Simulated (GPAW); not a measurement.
# KHfO3 (Pm-3m) in GPAW: further runs

One crystal, KHfO3, is run at these levels: PBEsol, r2SCAN; tasks: band structure.

All numbers are computed with GPAW 26.7.0; they aren't measurements. Logs are shortened: lines on timing, memory, paths and dates and some standing lists are left out, and cuts for length are marked. The log counts tension as positive stress, the text compression.

### Step 1. The crystal as given

The structure is cubic, space group Pm-3m (No. 221). Conventional cell: a = 4.178 Å, b = 4.178 Å, c = 4.178 Å, α = 90.00°, β = 90.00°, γ = 90.00°. Hf (site symmetry m-3m) is surrounded by 6 O at 2.09 Å. K (site symmetry m-3m) has 12 O at 2.95 Å as nearest neighbours. Around O (site symmetry 4/mmm) lie 2 Hf at 2.09 Å.

The cell comes from a database or a generator and needn't be the stable form of this composition.

### Step 2. Band structure, PBEsol

File run.py:

```python
from ase import Atoms
from ase.dft.bandgap import bandgap
from ase.io import write
from ase.units import GPa
from gpaw import GPAW, PW, setup_paths

setup_paths.insert(0, '.')

atoms = Atoms(['Hf', 'K', 'O', 'O', 'O'],
              cell=[[4.177954, 0.0, 0.0],
                    [0.0, 4.177954, 0.0],
                    [0.0, 0.0, 4.177954]],
              scaled_positions=[[0.0, 0.0, 0.0],
                                [0.5, 0.5, 0.5],
                                [0.0, 0.0, 0.5],
                                [0.0, 0.5, 0.0],
                                [0.5, 0.0, 0.0]],
              pbc=True)

calc = GPAW(mode=PW(800),
            xc='PBEsol',
            kpts={'size': (7, 7, 7), 'gamma': True},
            occupations={'name': 'fermi-dirac', 'width': 0.05},
            nbands=35,
            convergence={'density': 1e-05, 'energy': 1e-05},
            maxiter=150,
            txt='gpaw.txt')
atoms.calc = calc
energy = atoms.get_potential_energy()
forces = atoms.get_forces()
stress = atoms.get_stress()
calc.write('gs.gpw')
write('result.traj', atoms)
print(f'Energy: {energy:.6f} eV')
print('Forces (eV/A):')
print(forces.round(4))
print('Stress (GPa):', (stress / GPa).round(3))
print('Fermi level:', round(calc.get_fermi_level(), 4), 'eV')
print(f'Gap: {bandgap(calc)[0]:.4f} eV, direct: {bandgap(calc, direct=True)[0]:.4f} eV')

path = atoms.cell.bandpath('GXMGRX,MR', npoints=80, eps=1e-4)
bs_calc = calc.fixed_density(kpts=path, symmetry='off', nbands=53,
                             convergence={'bands': 'CBM+6.0', 'eigenstates': 1e-6}, txt='bands.txt')
bs = bs_calc.band_structure()
bs.write('bs.json')
print(f'Gap on the path: {bandgap(bs_calc)[0]:.4f} eV')
```

Potentials or basis: PAW data sets generated in the run's folder for this functional, pw.

The run is started by

```sh
> gpaw-setup -f PBEsol Hf K O
> OMP_NUM_THREADS=1 python run.py
```

gpaw.txt:

```text
__  _  _
 | _ |_)|_||  |
 |__||  | ||/\| - 26.7.0

Input parameters:
  mode=PW(ecut=800.0),
  convergence={'density': 1e-05, 'energy': 1e-05},
  kpts=MonkhorstPack(size=(7, 7, 7), gamma=True),
  maxiter=150,
  nbands=35,
  occupations=Occupations(name='fermi-dirac', width=0.05),
  xc=XC(name='PBEsol')

Diagonalizing LCAO Hamiltonian
Converting LCAO to pw mode
    .---------.
   /|         |
  / |         |
 *  |         |
 |  |  K      |
 |  .---------.
 O /         /
 |/         /
 Hf---O----*

Atoms  # Å, Bohr magnetons
|   | symbol |        x |        y |        z |    initial magnetic moments |
|---|--------|----------|----------|----------|-----------------------------|
| 0 |     Hf | 0.000000 | 0.000000 | 0.000000 | ( 0.0000,  0.0000,  0.0000) |
| 1 |      K | 2.088977 | 2.088977 | 2.088977 | ( 0.0000,  0.0000,  0.0000) |
| 2 |      O | 0.000000 | 0.000000 | 2.088977 | ( 0.0000,  0.0000,  0.0000) |
| 3 |      O | 0.000000 | 2.088977 | 0.000000 | ( 0.0000,  0.0000,  0.0000) |
| 4 |      O | 2.088977 | 0.000000 | 0.000000 | ( 0.0000,  0.0000,  0.0000) |

Unit cell  # Å
| periodic |        x |        y |        z |  lengths |    angles |
|----------|----------|----------|----------|----------|-----------|
|      yes | 4.177954 | 0.000000 | 0.000000 | 4.177954 | 90.000000 |
|      yes | 0.000000 | 4.177954 | 0.000000 | 4.177954 | 90.000000 |
|      yes | 0.000000 | 0.000000 | 4.177954 | 4.177954 | 90.000000 |

Number of symmetries: 48
Symmetry operations  # r_c * U_cc + t_c -> r_c
|    | kind |            matrix            |
|----|------|------------------------------|
|  0 |  E   |  1, 0, 0,  0, 1, 0,  0, 0, 1 |
|  1 |  σ   |  1, 0, 0,  0, 1, 0,  0, 0,-1 |
|  2 |  σ   |  1, 0, 0,  0, 0, 1,  0, 1, 0 |
|  3 |  C4  |  1, 0, 0,  0, 0, 1,  0,-1, 0 |
|  4 |  C4  |  1, 0, 0,  0, 0,-1,  0, 1, 0 |
|  5 |  σ   |  1, 0, 0,  0, 0,-1,  0,-1, 0 |
|  6 |  σ   |  1, 0, 0,  0,-1, 0,  0, 0, 1 |
|  7 |  C2  |  1, 0, 0,  0,-1, 0,  0, 0,-1 |
|  8 |  σ   |  0, 1, 0,  1, 0, 0,  0, 0, 1 |
|  9 |  C2  |  0, 1, 0,  1, 0, 0,  0, 0,-1 |
| 10 |  C3  |  0, 1, 0,  0, 0, 1,  1, 0, 0 |
| 11 |  S6  |  0, 1, 0,  0, 0, 1, -1, 0, 0 |
| 12 |  S6  |  0, 1, 0,  0, 0,-1,  1, 0, 0 |
| 13 |  C3  |  0, 1, 0,  0, 0,-1, -1, 0, 0 |
| 14 |  C4  |  0, 1, 0, -1, 0, 0,  0, 0, 1 |
| 15 |  S4  |  0, 1, 0, -1, 0, 0,  0, 0,-1 |
| 16 |  C3  |  0, 0, 1,  1, 0, 0,  0, 1, 0 |
| 17 |  S6  |  0, 0, 1,  1, 0, 0,  0,-1, 0 |
| 18 |  σ   |  0, 0, 1,  0, 1, 0,  1, 0, 0 |
| 19 |  C4  |  0, 0, 1,  0, 1, 0, -1, 0, 0 |
| 20 |  C2  |  0, 0, 1,  0,-1, 0,  1, 0, 0 |
| 21 |  S4  |  0, 0, 1,  0,-1, 0, -1, 0, 0 |
| 22 |  S6  |  0, 0, 1, -1, 0, 0,  0, 1, 0 |
| 23 |  C3  |  0, 0, 1, -1, 0, 0,  0,-1, 0 |
| 24 |  S6  |  0, 0,-1,  1, 0, 0,  0, 1, 0 |
| 25 |  C3  |  0, 0,-1,  1, 0, 0,  0,-1, 0 |
| 26 |  C4  |  0, 0,-1,  0, 1, 0,  1, 0, 0 |
| 27 |  σ   |  0, 0,-1,  0, 1, 0, -1, 0, 0 |
| 28 |  S4  |  0, 0,-1,  0,-1, 0,  1, 0, 0 |
| 29 |  C2  |  0, 0,-1,  0,-1, 0, -1, 0, 0 |
| 30 |  C3  |  0, 0,-1, -1, 0, 0,  0, 1, 0 |
| 31 |  S6  |  0, 0,-1, -1, 0, 0,  0,-1, 0 |
| 32 |  C4  |  0,-1, 0,  1, 0, 0,  0, 0, 1 |
| 33 |  S4  |  0,-1, 0,  1, 0, 0,  0, 0,-1 |
| 34 |  S6  |  0,-1, 0,  0, 0, 1,  1, 0, 0 |
| 35 |  C3  |  0,-1, 0,  0, 0, 1, -1, 0, 0 |
| 36 |  C3  |  0,-1, 0,  0, 0,-1,  1, 0, 0 |
| 37 |  S6  |  0,-1, 0,  0, 0,-1, -1, 0, 0 |
| 38 |  σ   |  0,-1, 0, -1, 0, 0,  0, 0, 1 |
| 39 |  C2  |  0,-1, 0, -1, 0, 0,  0, 0,-1 |
| 40 |  σ   | -1, 0, 0,  0, 1, 0,  0, 0, 1 |
| 41 |  C2  | -1, 0, 0,  0, 1, 0,  0, 0,-1 |
| 42 |  C2  | -1, 0, 0,  0, 0, 1,  0, 1, 0 |
| 43 |  S4  | -1, 0, 0,  0, 0, 1,  0,-1, 0 |
| 44 |  S4  | -1, 0, 0,  0, 0,-1,  0, 1, 0 |
| 45 |  C2  | -1, 0, 0,  0, 0,-1,  0,-1, 0 |
| 46 |  C2  | -1, 0, 0,  0,-1, 0,  0, 0, 1 |
| 47 |  i   | -1, 0, 0,  0,-1, 0,  0, 0,-1 |

BZ-sampling:
  Number of BZ points: 343
  Number of IBZ points: 20

  Monkhorst-Pack size: [7, 7, 7]
  Monkhorst-Pack shift: [0, 0, 0]

K-points  # in reciprocal-cell coordinates
|     |                                coordinates |     weight |
|-----|--------------------------------------------|------------|
|   0 | (  0.00000000,   0.00000000,   0.00000000) | 0.00291545 |
|   1 | (  0.14285714,   0.00000000,   0.00000000) | 0.01749271 |
|   2 | (  0.14285714,   0.14285714,   0.00000000) | 0.03498542 |
|   3 | (  0.14285714,   0.14285714,   0.14285714) | 0.02332362 |
|   4 | (  0.28571429,   0.00000000,   0.00000000) | 0.01749271 |
|   5 | (  0.28571429,   0.14285714,   0.00000000) | 0.06997085 |
|   6 | (  0.28571429,   0.14285714,   0.14285714) | 0.06997085 |
|   7 | (  0.28571429,   0.28571429,   0.00000000) | 0.03498542 |
|   8 | (  0.28571429,   0.28571429,   0.14285714) | 0.06997085 |
|   9 | (  0.28571429,   0.28571429,   0.28571429) | 0.02332362 |
| ... |                                            |            |
|  19 | (  0.42857143,   0.42857143,   0.42857143) | 0.02332362 |

Plane wave coefficients: 3783
Cutoff: 800.0 eV

Spin-components: 1 (collinear spins)
Bands:           35
Projectors:      26
Spin-degeneracy: 2
Datatype:        complex128

Parallelization:
  kpt:    1
  domain: 1
  band:   1

Density:
  Valence electrons: 39.0
  Components: 1
  Grid points: [28 28 28]
  Charge: 0.0  # |e|

Potential:
  Grid points: [28 28 28]

species:
  Hf:
    name:    Hafnium
    Z:       72.0
    valence: 12
    core:    60
    charge:  0.0  # [|e|]
    compensation charges:
      type: gauss
      rc: 0.41  # [Å]
      lmax: 2
    cutoffs:
      filter: 2.36  # [Å]
      core: 4.02  # [Å]
    projectors
    | kind |    occ | energy [eV] | rcut [Å] |
    |------|--------|-------------|----------|
    |   5s |  2.000 |     -66.855 |    1.397 |
    |   6s |  2.000 |      -5.120 |    1.397 |
    |   5p |  6.000 |     -35.615 |    1.307 |
    |   6p |  0.000 |      -1.375 |    1.307 |
    |   5d |  2.000 |      -2.724 |    1.334 |
    |    d |        |      24.487 |    1.334 |

    Using partial waves for Hf as LCAO basis

  K:
    name:    Potassium
    Z:       19.0
    valence: 9
    core:    10
    charge:  0.0  # [|e|]
    compensation charges:
      type: gauss
      rc: 0.35  # [Å]
      lmax: 2
    cutoffs:
      filter: 1.91  # [Å]
      core: 1.27  # [Å]
    projectors
    | kind |    occ | energy [eV] | rcut [Å] |
    |------|--------|-------------|----------|
    |   3s |  2.000 |     -35.262 |    1.122 |
    |   4s |  1.000 |      -2.301 |    1.122 |
    |   3p |  6.000 |     -18.797 |    1.106 |
    |    p |        |       8.414 |    1.106 |
    |    d |        |       0.000 |    0.937 |

    Using partial waves for K as LCAO basis

  O:
    name:    Oxygen
    Z:       8.0
    valence: 6
    core:    2
    charge:  0.0  # [|e|]
    compensation charges:
      type: gauss
      rc: 0.21  # [Å]
      lmax: 2
    cutoffs:
      filter: 1.17  # [Å]
      core: 0.83  # [Å]
    projectors
    | kind |    occ | energy [eV] | rcut [Å] |
    |------|--------|-------------|----------|
    |   2s |  2.000 |     -23.808 |    0.688 |
    |   2p |  4.000 |      -8.972 |    0.598 |
    |    s |        |       3.404 |    0.688 |
    |    p |        |      18.239 |    0.598 |
    |    d |        |       0.000 |    0.619 |

    Using partial waves for O as LCAO basis

Reference energy: -432224.701686  # eV

eigensolver:
  PPCG
  Converge bands: occupied
  niter=2

density mixing:
  MSR1-Mixer
  Pratt-step length: 0.05
  Maximum mixing coefficient: 0.75
  Old densities: 10
  SVD Regularization: 0.005
  Good broyden scale: 1.0
  Trust region scale: 1.0
  Backstep threshold: 4.0
  History deletion threshold: 6.0
  Fourier metric: weight=20.0, sigma=0.015

occupation numbers:
  Fermi-Dirac:
    width: 0.0500  # eV

poisson solver:
  ecut: 6400.0  # eV

xc functional:
  name: PBEsol with 2 nearest neighbor stencil

convergence criteria:
- Maximum integral of absolute [dens]ity change: 1e-05 electrons / valence electron
- Maximum [total energy] change in last 3 cyles: 1e-05 eV / valence electron
- Maximum integral of absolute [eigenst]ate change: 4e-08 eV^2 / valence electron
maximum number of iterations: 150

SCF iterations
|iter     | |      energy | eigst |  dens |
|---------|-|-------------|-------|-------|
|iter:   1| |  -41.261369 | +0.12 |       |
|iter:   2| |  -40.423311 | -1.75 | -0.97 |
|iter:   3| |  -38.204744 | -1.13 | -1.03 |
|iter:   4| |  -38.191016 | -2.95 | -1.56 |
|iter:   5| |  -38.191206 | -3.26 | -1.81 |
|iter:   6| |  -38.191352c| -4.98 | -2.80 |
|iter:   7| |  -38.191392c| -6.11 | -3.29 |
|iter:   8| |  -38.191398c| -7.39 | -3.95 |
|iter:   9| |  -38.191397c| -7.95c| -4.87 |
|iter:  10| |  -38.191397c| -8.50c| -5.38c|

Converged in 10 steps
Energy contributions relative to reference atoms: (reference = -432224.701686)

Energy contributions:
  Kinetic:          30.449225
  Coulomb:         -35.701356
  Zero:             -0.180459
  External:          0.000000
  Xc:              -32.739098
  Entropy:          -0.039419
  Spinorbit:         0.000000
  ----------------------------
  Free energy:     -38.211107
  Extrapolated:    -38.191397

dipole moment: (-38.676317, -38.676317, -38.676317)  # |e|*Ang

Fermi level: 3.371
Eigenvalues  # (at kpt = [0.000, 0.000, 0.000])
| band index |      eig [eV] | occ [0-2] |
|------------|---------------|-----------|
|          0 |       -56.142 |     2.000 |
|        ... |               |           |
|         12 |         1.792 |     2.000 |
|         13 |         1.792 |     2.000 |
|         14 |         2.843 |     2.000 |
|         15 |         2.843 |     2.000 |
|         16 |         2.843 |     2.000 |
|         17 |         3.303 |     1.591 |
[... 8 lines left out ...]
|         26 |        12.318 |     0.000 |
|         27 |        12.318 |     0.000 |
|        ... |               |           |
|         34 |        20.122 |     0.000 |

No gap
No difference between direct/indirect transitions

Forces  # eV/Ang
|        x |        y |        z |
|----------|----------|----------|
|  0.00000 |  0.00000 |  0.00000 |  # Hf   0
| -0.00000 | -0.00000 | -0.00000 |  # K    1
|  0.00000 |  0.00000 |  0.00000 |  # O    2
| -0.00000 |  0.00000 |  0.00000 |  # O    3
|  0.00000 |  0.00000 |  0.00000 |  # O    4

Stress tensor  # eV/Ang^3
|        x |        y |        z |
|----------|----------|----------|
| 0.019544 | 0.000000 | 0.000000 |
| 0.000000 | 0.019544 | 0.000000 |
| 0.000000 | 0.000000 | 0.019544 |

# Writing to gs.gpw (mode='')
```

Run time: 2.6 min. Hardware: 1 thread of Arm Neoverse V2, shared host; peak memory 0.62 GiB.

What came out:

```yaml
Free_energy: -38.2111 eV
Pressure: -3.1 GPa
Band_gap_along_the_path: none (metal or under the smearing width)
```

Levels at the corners of the path, in eV from the Fermi level:
| point | band 18 | band 19 | band 20 | band 21 | band 22 | band 23 |
| --- | --- | --- | --- | --- | --- | --- |
| Γ | -0.07 | -0.07 | -0.07 | 4.50 | 4.50 | 4.50 |
| X | -0.88 | -0.23 | -0.23 | 4.72 | 6.68 | 6.68 |
| M | -0.90 | -0.78 | 0.29 | 6.70 | 6.70 | 7.99 |
| Γ | -0.07 | -0.07 | -0.07 | 4.50 | 4.50 | 4.50 |
| R | 0.32 | 0.32 | 0.32 | 8.13 | 8.13 | 8.13 |
| X | -0.88 | -0.23 | -0.23 | 4.72 | 6.68 | 6.68 |
| M | -0.90 | -0.78 | 0.29 | 6.70 | 6.70 | 7.99 |
| R | 0.32 | 0.32 | 0.32 | 8.13 | 8.13 | 8.13 |

Caveat: spin-orbit coupling is left out, which moves the levels of the heavy elements; an odd number of electrons without spin polarisation forces a metal; a magnetic or distorted state may lie lower.

### Step 3. Band structure, PBEsol, spin-orbit coupling, no magnetisation

run.py: that of step 2 with these lines changed.

```diff
@@ -1 +1,2 @@
+import numpy as np
 from ase import Atoms
@@ -5,2 +6,3 @@
 from gpaw import GPAW, PW, setup_paths
+from gpaw.spinorbit import soc_eigenstates
 
@@ -46 +48,7 @@
 print(f'Gap on the path: {bandgap(bs_calc)[0]:.4f} eV')
+
+soc = soc_eigenstates(bs_calc, theta=90, phi=0)
+np.savetxt('soc_bands.dat', soc.eigenvalues(), fmt='%.4f')
+mesh = soc_eigenstates('gs.gpw', theta=90, phi=0)
+np.savetxt('soc_mesh.dat', mesh.eigenvalues(), fmt='%.4f')
+print('Fermi level with spin-orbit coupling:', round(mesh.fermi_level, 4), 'eV')
```

Potentials or basis: PAW data sets generated in the run's folder for this functional, pw.

The run is started by

```sh
> gpaw-setup -f PBEsol Hf K O
> OMP_NUM_THREADS=1 python run.py
```

Run time: 2.6 min. Hardware: 1 thread of Arm Neoverse V2, shared host; peak memory 0.74 GiB.

The run converged. Its results:

```
Free energy             : -38.2111 eV
Pressure                : -3.1 GPa
Band gap along the path : none (metal or under the smearing width)
```

Levels at the corners of the path, in eV from the Fermi level:
```tsv
point	band 34	band 35	band 36	band 37	band 38	band 39	band 40	band 41	band 42	band 43
Γ	-0.52	-0.20	-0.20	0.04	0.04	0.04	0.04	4.37	4.37	4.37
X	-1.23	-0.89	-0.89	-0.32	-0.32	-0.10	-0.10	4.69	4.69	6.54
M	-0.97	-0.88	-0.88	-0.70	-0.70	0.29	0.29	6.55	6.55	6.77
Γ	-0.52	-0.20	-0.20	0.04	0.04	0.04	0.04	4.37	4.37	4.37
R	-2.75	0.30	0.30	0.32	0.32	0.32	0.32	7.97	7.97	7.97
X	-1.23	-0.89	-0.89	-0.32	-0.32	-0.10	-0.10	4.69	4.69	6.54
M	-0.97	-0.88	-0.88	-0.70	-0.70	0.29	0.29	6.55	6.55	6.77
R	-2.75	0.30	0.30	0.32	0.32	0.32	0.32	7.97	7.97	7.97
```

Caveat: spin-orbit coupling was added after a scalar SCF, so levels and gaps hold it while energy, forces, pressure and moments don't; this program's spin-orbit splittings come out too wide for heavy elements.

### Step 4. Band structure, r2SCAN

run.py: that of step 3 with these lines changed.

```diff
@@ -1,2 +1 @@
-import numpy as np
 from ase import Atoms
@@ -5,6 +4,3 @@
 from ase.units import GPa
-from gpaw import GPAW, PW, setup_paths
-from gpaw.spinorbit import soc_eigenstates
-
-setup_paths.insert(0, '.')
+from gpaw import GPAW, PW
 
@@ -22,4 +18,4 @@
 calc = GPAW(mode=PW(800),
-            xc='PBEsol',
-            kpts={'size': (7, 7, 7), 'gamma': True},
+            xc='MGGA_X_R2SCAN+MGGA_C_R2SCAN',
+            kpts={'size': (5, 5, 5), 'gamma': True},
             occupations={'name': 'fermi-dirac', 'width': 0.05},
@@ -42,3 +38,3 @@
 
-path = atoms.cell.bandpath('GXMGRX,MR', npoints=80, eps=1e-4)
+path = atoms.cell.bandpath('GXMGRX,MR', npoints=100, eps=1e-4)
 bs_calc = calc.fixed_density(kpts=path, symmetry='off', nbands=53,
@@ -48,7 +44 @@
 print(f'Gap on the path: {bandgap(bs_calc)[0]:.4f} eV')
-
-soc = soc_eigenstates(bs_calc, theta=90, phi=0)
-np.savetxt('soc_bands.dat', soc.eigenvalues(), fmt='%.4f')
-mesh = soc_eigenstates('gs.gpw', theta=90, phi=0)
-np.savetxt('soc_mesh.dat', mesh.eigenvalues(), fmt='%.4f')
-print('Fermi level with spin-orbit coupling:', round(mesh.fermi_level, 4), 'eV')
```

Potentials or basis: GPAW PAW data sets (gpaw-data 1.2.1), pw.

The run is started by

```sh
> OMP_NUM_THREADS=1 python run.py
```

Run time: 2.8 min. Hardware: 1 thread of AMD EPYC 9R45 (Zen 5), shared host; peak memory 0.84 GiB.

The run converged. Its results:

* Free energy: -58.3640 eV
* Pressure: -2.7 GPa
* Band gap along the path: none (metal or under the smearing width)

Levels at the corners of the path, in eV from the Fermi level:
| point | band 16 | band 17 | band 18 | band 19 | band 20 | band 21 | band 22 | band 23 |
| --- | --- | --- | --- | --- | --- | --- | --- | --- |
| Γ | -0.50 | -0.50 | -0.08 | -0.08 | -0.08 | 5.17 | 5.17 | 5.17 |
| X | -1.42 | -1.41 | -0.84 | -0.25 | -0.25 | 5.39 | 7.32 | 7.32 |
| M | -1.60 | -0.87 | -0.87 | -0.84 | 0.33 | 7.34 | 7.34 | 8.65 |
| Γ | -0.50 | -0.50 | -0.08 | -0.08 | -0.08 | 5.17 | 5.17 | 5.17 |
| R | -2.71 | -2.71 | 0.36 | 0.36 | 0.36 | 8.77 | 8.77 | 8.77 |
| X | -1.42 | -1.41 | -0.84 | -0.25 | -0.25 | 5.39 | 7.32 | 7.32 |
| M | -1.60 | -0.87 | -0.87 | -0.84 | 0.33 | 7.34 | 7.34 | 8.65 |
| R | -2.71 | -2.71 | 0.36 | 0.36 | 0.36 | 8.77 | 8.77 | 8.77 |

Caveat: the PAW data sets were made with another functional, which shifts forces and pressure a little; spin-orbit coupling is left out, which moves the levels of the heavy elements; an odd number of electrons without spin polarisation forces a metal; a magnetic or distorted state may lie lower.

### Step 5. Overview

```csv
level,potentials or basis,spin,k mesh,band points,spin axis theta (degrees),spin axis phi (degrees),soc after scf,pressure (GPa)
PBEsol,"PAW data sets generated in the run's folder for this functional, pw",off,7 × 7 × 7,80,-,-,-,-3.1
PBEsol,"PAW data sets generated in the run's folder for this functional, pw","SOC, no magnetisation",7 × 7 × 7,80,90,0,second variation,-3.1
r2SCAN,"GPAW PAW data sets (gpaw-data 1.2.1), pw",off,5 × 5 × 5,100,-,-,-,-2.7
```

Alike in all rows: task band structure; cell as given; cutoff (eV) 800; smearing fermi-dirac 0.05 eV.

Caveats: spin-orbit coupling is left out, which moves the levels of the heavy elements (some runs); an odd number of electrons without spin polarisation forces a metal (some runs); a magnetic or distorted state may lie lower (some runs); spin-orbit coupling was added after a scalar SCF, so levels and gaps hold it while energy, forces, pressure and moments don't (some runs); this program's spin-orbit splittings come out too wide for heavy elements (some runs); the PAW data sets were made with another functional, which shifts forces and pressure a little (some runs).

Absolute energies hang on the potentials; compare differences alone.
